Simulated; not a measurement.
# LaBi: elastic constants, part 2 of 2

This session takes LaBi and sets out to tighten the relaxation for response calculations and get the elastic tensor.

DFT r2SCAN, scalar-relativistic, plane waves, PAW. Earlier steps stand in the parts before.

### Step 3. Strained cells: the elastic tensor

The COD entry's cell or inner coordinates are ideal or old and differ from later refinements, so a difference from it is no clean test against experiment.

File input.yaml:

```yaml
crystal:
  lattice:
    - [0.0, 3.3303529763, 3.3303529763]
    - [3.3303529763, 0.0, 3.3303529763]
    - [3.3303529763, 3.3303529763, 0.0]
  atoms:
    - { symbol: La, position: [0.0, 0.0, 0.0] }
    - { symbol: Bi, position: [0.5, 0.5, 0.5] }
basis:
  ecutwfc: 500
kpoints:
  mp_grid: { grid: [12, 12, 12] }
hamiltonian:
  xc: r2scan
scf:
  occupations: { method: fermi_dirac, width: 0.15 }
output:
  forces: true
  stress: true
  eigenvalues: true
elastic:
  mode: relaxed_ion
  amplitude: 0.005
```

Launch:

```
$ dft run input.yaml --threads 2 --pin off --max-ram 5120MiB --backend cpu --events-out ev --progress --plain --runs-dir out
```

The log of the run:

```text
Warning: RAYON_NUM_THREADS=2 ignored (pool sized by the plan → 2); use --threads N
band count auto-derived: 20 (N_el = 26.0; filled up to band 13; 17 by the electrons, moments and atoms)
Engine: dft, x86_64-unknown-linux-gnu
Pseudopotentials: kind: paw
Pseudopotential: La, paw, valence charge 11, recommended cutoff 500 eV (meta_gga), La.paw
Pseudopotential: Bi, paw, valence charge 15, recommended cutoff 500 eV (meta_gga), Bi.paw
Functional definition: r2SCAN
  parameter k0 = 0.174
  parameter k1 = 0.065
  parameter a1 = 4.9479
  exchange = r2scan_x(k0 = k0, k1 = k1, a1 = a1)
  correlation = r2scan_c
Crystal: 2 atoms, lattice volume = 73.876 Å³
Basis set: ecut = 500 eV, 1893 PW (Γ), exchange–correlation on 144×144×144 points (64 copies of the dense FFT grid, shifted against one another)
Bands: 20, of which v1, the nominal top of the filled ones, is band 13 counted from 1 (12 counted from 0)
Symmetry: 48 space group operations
Space group: Fm-3m (ITA 225), of the structure as read, at distance tolerance 4.2e-5 Å
k-points: 72 of 1728
Non-local potential: La, projectors of the file, l = 0: 3, l = 1: 2, l = 2: 2, l = 3: 3
Non-local potential: Bi, projectors of the file, l = 0: 2, l = 1: 2, l = 2: 2, l = 3: 2
PAW form: soft (Blöchl's): semilocal exchange-correlation on the pseudo side does not see the compensation charge
PAW frozen core: La, regenerated for the run's functional (the file was generated under x = pbe(κ = 0.804, μ = 0.2195149727645171), c = pbe(β = 0.06672455060314922))
PAW frozen core: Bi, regenerated for the run's functional (the file was generated under x = pbe(κ = 0.804, μ = 0.2195149727645171), c = pbe(β = 0.06672455060314922))
PAW one-centre angular grid: La, 974 points (default); XC on 160 Gauss nodes
PAW one-centre angular grid: Bi, 590 points (default); XC on 160 Gauss nodes
Initial density: superposition of atomic densities (neutral atoms: chi_scale 0, normalization atom), corrected by the library's trained network
Initial wavefunctions: pseudopotential atomic-orbital guess
Functional: x = r2scan, c = r2scan; τ floored in thin density (d = 2e-4 eV/Å³)
SCF iter   1: F=—  HF=-18678.353394 eV  |F-HF|=—  |Δ(HF+E_count)|=         —  Δρ=8.19e-3  dr2=1.10e-1  dr2_τ=5.30e-3  ethr=1.77e-3  ⟨swp⟩=4.8  Hψ=5848  notcnv=0
preconditioner: auto → Kerker (q_TF=auto, 2.292 Å⁻¹)  [metal: Δε(μ)=0.122 eV  Ē_g=6.333 eV  σ=0.150 eV  W_gap=0.20  n_scr=14 (ndim 8)  ℏωp=12.2 eV  f_vac=0.000  D(μ)=0.22/eV (n_scr^D=0)]
SCF iter   2: F=—  HF=-18678.373453 eV  |F-HF|=—  |Δ(HF+E_count)|=   2.01e-2  Δρ=4.37e-3  dr2=3.56e-2  dr2_τ=6.18e-4  ethr=4.22e-4  ⟨swp⟩=3.0  Hψ=3107  notcnv=0
SCF iter   3: F=—  HF=-18678.364823 eV  |F-HF|=—  |Δ(HF+E_count)|=   8.63e-3  Δρ=7.90e-4  dr2=6.54e-4  dr2_τ=4.91e-5  ethr=1.37e-4  ⟨swp⟩=2.3  Hψ=2488  notcnv=0
SCF iter   4: F=—  HF=-18678.364909 eV  |F-HF|=—  |Δ(HF+E_count)|=   8.58e-5  Δρ=2.47e-4  dr2=7.64e-5  dr2_τ=1.60e-6  ethr=2.51e-6  ⟨swp⟩=2.0  Hψ=2888  notcnv=0
SCF iter   5: F=—  HF=-18678.364927 eV  |F-HF|=—  |Δ(HF+E_count)|=   1.82e-5  Δρ=8.16e-5  dr2=6.14e-6  dr2_τ=7.86e-8  ethr=2.94e-7  ⟨swp⟩=2.9  Hψ=2383  notcnv=0
SCF iter   6: F=—  HF=-18678.364917 eV  |F-HF|=—  |Δ(HF+E_count)|=   9.68e-6  Δρ=1.49e-5  dr2=4.22e-7  dr2_τ=3.61e-9  ethr=2.36e-8  ⟨swp⟩=2.0  Hψ=2026  notcnv=0
SCF iter   7: F=—  HF=-18678.364925 eV  |F-HF|=—  |Δ(HF+E_count)|=   8.31e-6  Δρ=3.71e-6  dr2=1.63e-8  dr2_τ=1.50e-10  ethr=1.62e-9  ⟨swp⟩=2.1  Hψ=2107  notcnv=0
SCF iter   8: F=—  HF=-18678.364926 eV  |F-HF|=—  |Δ(HF+E_count)|=   1.31e-8  Δρ=9.56e-7  dr2=9.81e-10  dr2_τ=1.83e-11  ethr=6.27e-11  ⟨swp⟩=2.0  Hψ=2306  notcnv=0
SCF iter   9: F=—  HF=-18678.364926 eV  |F-HF|=—  |Δ(HF+E_count)|=   1.07e-9  Δρ=3.25e-7  dr2=1.56e-10  dr2_τ=1.72e-12  ethr=3.77e-12  ⟨swp⟩=2.0  Hψ=2384  notcnv=0
SCF iter  10: F=—  HF=-18678.364926 eV  |F-HF|=—  |Δ(HF+E_count)|=  5.46e-11  Δρ=7.21e-8  dr2=7.44e-12  dr2_τ=9.52e-14  ethr=6.01e-13 (applied; sched 1.00e-12)  ⟨swp⟩=2.2  Hψ=1924  notcnv=0
[... 2 lines left out ...]
SCF 1 converged in 12 iterations: F = -18678.364926 eV  dr2 = 3.68e-15
Initial density: handed on by an earlier stage of this run
Initial wavefunctions: those handed on with the density
[... 2 lines left out ...]
preconditioner: auto → Kerker (q_TF=auto, 2.292 Å⁻¹)  [metal: Δε(μ)=0.106 eV  Ē_g=5.813 eV  σ=0.150 eV  W_gap=0.17  n_scr=14 (ndim 8)  ℏωp=12.2 eV  f_vac=0.000  D(μ)=0.24/eV (n_scr^D=0)]
[... 1 line left out ...]
SCF 2 converged in 2 iterations: F = -18678.364926 eV  dr2 = 1.72e-15
Crystal: 2 atoms, lattice volume = 73.137 Å³
Basis set: ecut = 500 eV, 1853 PW (Γ), exchange–correlation on 144×144×144 points (64 copies of the dense FFT grid, shifted against one another)
Symmetry: 16 space group operations
k-points: 163 of 1728
[... 2 lines left out ...]
preconditioner: auto → Kerker (q_TF=auto, 2.296 Å⁻¹)  [metal: Δε(μ)=0.127 eV  Ē_g=5.849 eV  σ=0.150 eV  W_gap=0.21  n_scr=14 (ndim 8)  ℏωp=12.3 eV  f_vac=0.000  D(μ)=0.25/eV (n_scr^D=0)]
[... 10 lines left out ...]
SCF 3 converged in 11 iterations: F = -18678.362001 eV  dr2 = 2.30e-14
Crystal: 2 atoms, lattice volume = 74.614 Å³
Basis set: ecut = 500 eV, 1901 PW (Γ), exchange–correlation on 144×144×144 points (64 copies of the dense FFT grid, shifted against one another)
[... 2 lines left out ...]
preconditioner: auto → Kerker (q_TF=auto, 2.289 Å⁻¹)  [metal: Δε(μ)=0.068 eV  Ē_g=5.773 eV  σ=0.150 eV  W_gap=0.11  n_scr=14 (ndim 8)  ℏωp=12.2 eV  f_vac=0.000  D(μ)=0.24/eV (n_scr^D=0)]
[... 9 lines left out ...]
SCF 4 converged in 10 iterations: F = -18678.362240 eV  dr2 = 1.76e-15
Crystal: 2 atoms, lattice volume = 74.245 Å³
[... 1 line left out ...]
preconditioner: auto → Kerker (q_TF=auto, 2.291 Å⁻¹)  [metal: Δε(μ)=0.086 eV  Ē_g=5.793 eV  σ=0.150 eV  W_gap=0.14  n_scr=14 (ndim 8)  ℏωp=12.2 eV  f_vac=0.000  D(μ)=0.24/eV (n_scr^D=0)]
[... 6 lines left out ...]
SCF 5 converged in 7 iterations: F = -18678.364239 eV  dr2 = 2.37e-14
Crystal: 2 atoms, lattice volume = 73.506 Å³
Basis set: ecut = 500 eV, 1869 PW (Γ), exchange–correlation on 144×144×144 points (64 copies of the dense FFT grid, shifted against one another)
[... 1 line left out ...]
preconditioner: auto → Kerker (q_TF=auto, 2.294 Å⁻¹)  [metal: Δε(μ)=0.113 eV  Ē_g=5.834 eV  σ=0.150 eV  W_gap=0.19  n_scr=14 (ndim 8)  ℏωp=12.3 eV  f_vac=0.000  D(μ)=0.24/eV (n_scr^D=0)]
[... 6 lines left out ...]
SCF 6 converged in 7 iterations: F = -18678.364208 eV  dr2 = 2.79e-14
Crystal: 2 atoms, lattice volume = 73.874 Å³
Basis set: ecut = 500 eV, 1881 PW (Γ), exchange–correlation on 144×144×144 points (64 copies of the dense FFT grid, shifted against one another)
Symmetry: 8 space group operations
k-points: 280 of 1728
[... 2 lines left out ...]
preconditioner: auto → Kerker (q_TF=auto, 2.292 Å⁻¹)  [metal: Δε(μ)=0.085 eV  Ē_g=5.813 eV  σ=0.150 eV  W_gap=0.14  n_scr=14 (ndim 8)  ℏωp=12.2 eV  f_vac=0.000  D(μ)=0.24/eV (n_scr^D=0)]
[... 9 lines left out ...]
SCF 7 converged in 10 iterations: F = -18678.364480 eV  dr2 = 5.80e-14
[... 2 lines left out ...]
preconditioner: auto → Kerker (q_TF=auto, 2.292 Å⁻¹)  [metal: Δε(μ)=0.084 eV  Ē_g=5.813 eV  σ=0.150 eV  W_gap=0.14  n_scr=14 (ndim 8)  ℏωp=12.2 eV  f_vac=0.000  D(μ)=0.24/eV (n_scr^D=0)]
[... 8 lines left out ...]
SCF 8 converged in 9 iterations: F = -18678.364480 eV  dr2 = 2.68e-14
Crystal: 2 atoms, lattice volume = 73.875 Å³
[... 1 line left out ...]
preconditioner: auto → Kerker (q_TF=auto, 2.292 Å⁻¹)  [metal: Δε(μ)=0.095 eV  Ē_g=5.813 eV  σ=0.150 eV  W_gap=0.16  n_scr=14 (ndim 8)  ℏωp=12.2 eV  f_vac=0.000  D(μ)=0.24/eV (n_scr^D=0)]
[... 1 line left out ...]
SCF iter   3: F=—  HF=-18678.364812 eV  |F-HF|=—  |Δ(HF+E_count)|=   3.87e-6  Δρ=3.94e-7  dr2=4.63e-11  dr2_τ=1.44e-11  ethr=1.00e-12  ⟨swp⟩=3.0  Hψ=10157  notcnv=0
SCF iter   4: F=—  HF=-18678.364812 eV  |F-HF|=—  |Δ(HF+E_count)|=   1.29e-9  Δρ=7.96e-8  dr2=6.20e-12  dr2_τ=6.07e-13  ethr=1.78e-13 (applied; sched 1.00e-12)  ⟨swp⟩=2.1  Hψ=9076  notcnv=0
SCF iter   5: F=—  HF=-18678.364812 eV  |F-HF|=—  |Δ(HF+E_count)|=  5.46e-11  Δρ=2.66e-8  dr2=9.13e-13  dr2_τ=2.48e-14  ethr=2.39e-14 (applied; sched 1.00e-12)  ⟨swp⟩=2.1  Hψ=8736  notcnv=0
SCF iter   6: F=-18678.364812 eV  HF=-18678.364812 eV  |F-HF|=2.18e-11  |Δ(HF+E_count)|=  1.46e-11  Δρ=8.87e-9  dr2=9.22e-14  dr2_τ=3.58e-15  ethr=1.00e-12  ⟨swp⟩=4.0  Hψ=24751  notcnv=0
SCF 9 converged in 6 iterations: F = -18678.364812 eV  dr2 = 9.22e-14
SCF iter   1: F=—  HF=-18678.364799 eV  |F-HF|=—  |Δ(HF+E_count)|=         —  Δρ=3.51e-5  dr2=1.63e-8  dr2_τ=3.66e-11  ethr=1.00e-12  ⟨swp⟩=12.3  Hψ=45760  notcnv=0
SCF iter   2: F=—  HF=-18678.364809 eV  |F-HF|=—  |Δ(HF+E_count)|=   1.00e-5  Δρ=1.77e-5  dr2=4.03e-9  dr2_τ=6.28e-8  ethr=1.00e-12  ⟨swp⟩=4.0  Hψ=13690  notcnv=0
SCF iter   3: F=—  HF=-18678.364812 eV  |F-HF|=—  |Δ(HF+E_count)|=   3.87e-6  Δρ=3.94e-7  dr2=4.63e-11  dr2_τ=1.44e-11  ethr=1.00e-12  ⟨swp⟩=3.0  Hψ=10157  notcnv=0
SCF iter   4: F=—  HF=-18678.364812 eV  |F-HF|=—  |Δ(HF+E_count)|=   1.28e-9  Δρ=7.96e-8  dr2=6.20e-12  dr2_τ=6.07e-13  ethr=1.78e-13 (applied; sched 1.00e-12)  ⟨swp⟩=2.1  Hψ=9089  notcnv=0
SCF iter   5: F=—  HF=-18678.364812 eV  |F-HF|=—  |Δ(HF+E_count)|=  5.09e-11  Δρ=2.66e-8  dr2=9.10e-13  dr2_τ=2.47e-14  ethr=2.39e-14 (applied; sched 1.00e-12)  ⟨swp⟩=2.1  Hψ=8740  notcnv=0
SCF iter   6: F=-18678.364812 eV  HF=-18678.364812 eV  |F-HF|=1.46e-11  |Δ(HF+E_count)|=    0.00e0  Δρ=8.86e-9  dr2=9.19e-14  dr2_τ=3.57e-15  ethr=1.00e-12  ⟨swp⟩=4.0  Hψ=24687  notcnv=0
SCF 10 converged in 6 iterations: F = -18678.364812 eV  dr2 = 9.19e-14
SCF converged after 2 iterations
Free energy (F): -18678.364926 eV
Harris-Foulkes:  -18678.364926 eV  (|F-HF|=3.64e-12)
Internal energy: -18678.343799 eV  (E = F + TS)
E sigma→0 (E₀):  -18678.354362 eV
Entropy (-TS):   -0.021127 eV (-10.563 meV/atom)
Fermi energy:    9.839287 eV
--- Per-component energies (eV) ---
  E_band       = -171.458128
  E_kinetic    = 493.564527
  E_local      = -1983.866546  (includes V_loc(G=0)·N_el)
  E_nonlocal   = 652.716554
  E_hartree    = 661.290355
  E_xc         = -271.887850
  E_vxc        = -315.084010  (∫ρ·V_xc dr)
  E_paw        = -16127.623599  (= ΣΔE_a)
  E_vpaw       = -360.133817  (= ΣTr[D̂ρ^β])
  E_aug_tail   = -0.000243  (compensation charges beyond the density's cutoff)
  E_vtau       = 18.764698  (kinetic-family band-sum trace: ∫τ·v_τ [+ j·A + Jᵃ·Aᵃ] dr)
  E_ewald      = -2103.481056
  E_core_change = 0.944060  (= ΣΔE_core)
  E_smearing   = -0.021127  (= −TS)
  E_closure    = -0.000000  (closes the sum)
  Σ components = -18678.364926   (vs F -18678.364926, Δ=0.00e0)
--- Forces (eV/Å), atoms counted from 1 ---
  atom   1  La     0.00000000    -0.00000000    -0.00000000
  atom   2  Bi     0.00000000    -0.00000000     0.00000000
  max |Σ_I F_I| component: 3.21e-28 eV/Å
--- Stress (GPa, compression-positive) ---
        0.000070       0.000000      -0.000000
       -0.000000       0.000070       0.000000
       -0.000000       0.000000       0.000070
  P = ⅓ Tr σ = 0.0001 GPa (0.001 kbar)
--- Band table (eV; the first three rows and the last of 72) ---
  k-point 0: bands = ["-24.2996", "-12.5655", "-12.5655", "-12.5145", "-12.5145", "-12.5145", "-7.4921", "-7.4921", "-7.4921", "-1.0578", "9.8983", "9.8983", "9.8983", "11.1537", "11.1537", "11.1537", "11.7165", "11.7991", "11.7991", "12.0527"]
  k-point 1: bands = ["-24.2987", "-12.5668", "-12.5668", "-12.5145", "-12.5142", "-12.5142", "-7.5131", "-7.4897", "-7.4897", "-0.9972", "9.4495", "9.6481", "9.6481", "11.1773", "11.2308", "11.2308", "11.7838", "11.8653", "11.8653", "12.0534"]
  k-point 2: bands = ["-24.2961", "-12.5701", "-12.5701", "-12.5144", "-12.5131", "-12.5131", "-7.5694", "-7.4832", "-7.4832", "-0.8288", "8.5918", "9.1566", "9.1566", "11.1934", "11.4048", "11.4048", "11.8915", "11.9292", "11.9292", "12.0555"]
  k-point 71: bands = ["-24.2828", "-12.5753", "-12.5558", "-12.5114", "-12.5114", "-12.5035", "-7.6208", "-7.6208", "-7.5639", "-0.4148", "7.8650", "8.1867", "8.1867", "11.5243", "11.5243", "11.9024", "11.9024", "11.9630", "12.0068", "12.0310"]
--- Elastic constants: 2 strain directions × 4 members + reference (group order 48) ---
  dense FFT box of the reference and of every strained cell: 36×36×36
  strains applied: 11, 23; error gains: componentwise 1.00 (the most a stress slope's error grows in a printed constant), spectral 1.73 (1 for all six strains in a standard setting)
  C = ∂σ_k/∂η_j (tension-positive GPa; Voigt order 11 22 33 23 13 12):
       121.507     15.429     15.429     -0.000     -0.000     -0.000
        15.429    121.507     15.429     -0.000     -0.000     -0.000
        15.429     15.429    121.507     -0.000      0.000     -0.000
        -0.000      0.000      0.000     19.224     -0.000      0.000
         0.000     -0.000      0.000     -0.000     19.224      0.000
         0.000     -0.000      0.000     -0.000     -0.000     19.224
  reference stress σ⁰ (GPa):     -0.000     -0.000     -0.000      0.000      0.000     -0.000
  C* (energy form; C + prestress term) asymmetry max|C*_kj − C*_jk| = 7.105e-15 GPa — a small one proves nothing (zero by symmetry where the batch's group is 432, −43m or m−3m); a large one is finite-difference/SCF noise where every solve meets its electron count
  moduli (Voigt/Reuss/Hill, GPa): K = 50.79/50.79/50.79   G = 32.75/25.81/29.28   E = 73.68   ν = 0.258
  mechanically stable: yes (min eigenvalue of sym C = 19.22 GPa)
  strain η (Voigt 11):  stress-route row diagonal C_11 = 121.51 GPa, energy-path curvature d²(F+E_count+ΔE)/dδ²/Ω₀ = 121.48 GPa
    cells at ±δ against ±2δ: C11 121.57 and 121.76 GPa, apart by 0.16 % of the column's largest entry
         δ    σ_11 (GPa)             F (eV)   n_scf  n_hpsi   n_pw
    -1.000e-2      -1.2952      -18678.3620009      11   81940   1875   relax 0 steps, max|allowed force component| 3.25e-30 eV/Å
    -5.000e-3      -0.6273      -18678.3642076       7   75581   1884   relax 0 steps, max|allowed force component| 3.98e-29 eV/Å
     5.000e-3       0.5884      -18678.3642395       7   71285   1903   relax 0 steps, max|allowed force component| 1.26e-29 eV/Å
     1.000e-2       1.1401      -18678.3622404      10   73667   1914   relax 0 steps, max|allowed force component| 2.58e-29 eV/Å
  strain η (Voigt 23):  stress-route row diagonal C_44 = 19.22 GPa, energy-path curvature d²(F+E_count+ΔE)/dδ²/Ω₀ = 19.21 GPa
    cells at ±δ against ±2δ: C44 19.22 and 19.23 GPa, apart by 0.01 % of the column's largest entry
         δ    σ_23 (GPa)             F (eV)   n_scf  n_hpsi   n_pw
    -1.000e-2      -0.1923      -18678.3644802      10  139170   1899   relax 0 steps, max|allowed force component| 3.63e-28 eV/Å
    -5.000e-3      -0.0961      -18678.3648125       6  118361   1897   relax 0 steps, max|allowed force component| 7.69e-29 eV/Å
     5.000e-3       0.0961      -18678.3648125       6  116844   1897   relax 0 steps, max|allowed force component| 8.87e-29 eV/Å
     1.000e-2       0.1923      -18678.3644802       9  114435   1899   relax 0 steps, max|allowed force component| 1.77e-28 eV/Å
```

Wall time 7.1 min (2 threads of Intel Xeon at 2.50GHz (Skylake/Cascade Lake), shared host); peak memory 0.97 GiB.

What follows for a polycrystal (Hill averages; density 7.820 g/cm³):

| quantity | value |
| --- | --- |
| bulk modulus B | 50.8 GPa |
| shear modulus G | 29.3 GPa |
| B/G | 1.73 |
| universal anisotropy index | 1.35 |
| sound speeds v_l, v_t | 3389, 1935 m/s |
| Debye temperature Θ | 192 K |

Young's modulus by Cartesian direction:

| direction | E (GPa) |
| --- | --- |
| (1, 0, 0) | 118 |
| (0, 1, 0) | 118 |
| (0, 0, 1) | 118 |
| (1, 1, 0) | 60 |
| (1, 0, 1) | 60 |
| (0, 1, 1) | 60 |
| (1, 1, 1) | 51 |

### Step 4. Outcome

What follows sums up all 2 parts.

```
                    quantity            value
 C11, C12, C44 (relaxed-ion)  122, 15, 19 GPa
B, G, E (Hill) (relaxed-ion)   51, 29, 74 GPa
 Poisson ratio (relaxed-ion)             0.26
           Debye temperature            192 K
```

What this shows: The tensor is positive definite (least eigenvalue 19 GPa), so the crystal resists every homogeneous strain. B/G = 1.73 lies at 1.75, which by Pugh's rule of thumb suggests borderline behaviour; Young's modulus ranges from about 51 to 118 GPa with direction. Measured bulk modulus of LaBi: 52 GPa (powder; “Tuning the electronic and the crystalline structure of LaBi by pressure”, 2016, arxiv:1607.03560). This calculation gives 51 GPa (-2.3 %). The run is for a static lattice at zero temperature. Spin-orbit coupling is left out for Bi, La. In a metal such response values depend on mesh and smearing, which were not converged here. Measured lattice constant a of LaBi: 6.5799 Å (quoted in “Asymmetric mass acquisition in LaBi - a new topological semimetal candidate”, 2016, arxiv:1604.08945). This calculation gives 6.661 Å (+1.2 %). That is the cell relaxed with r2SCAN. The calculation is for a static lattice.
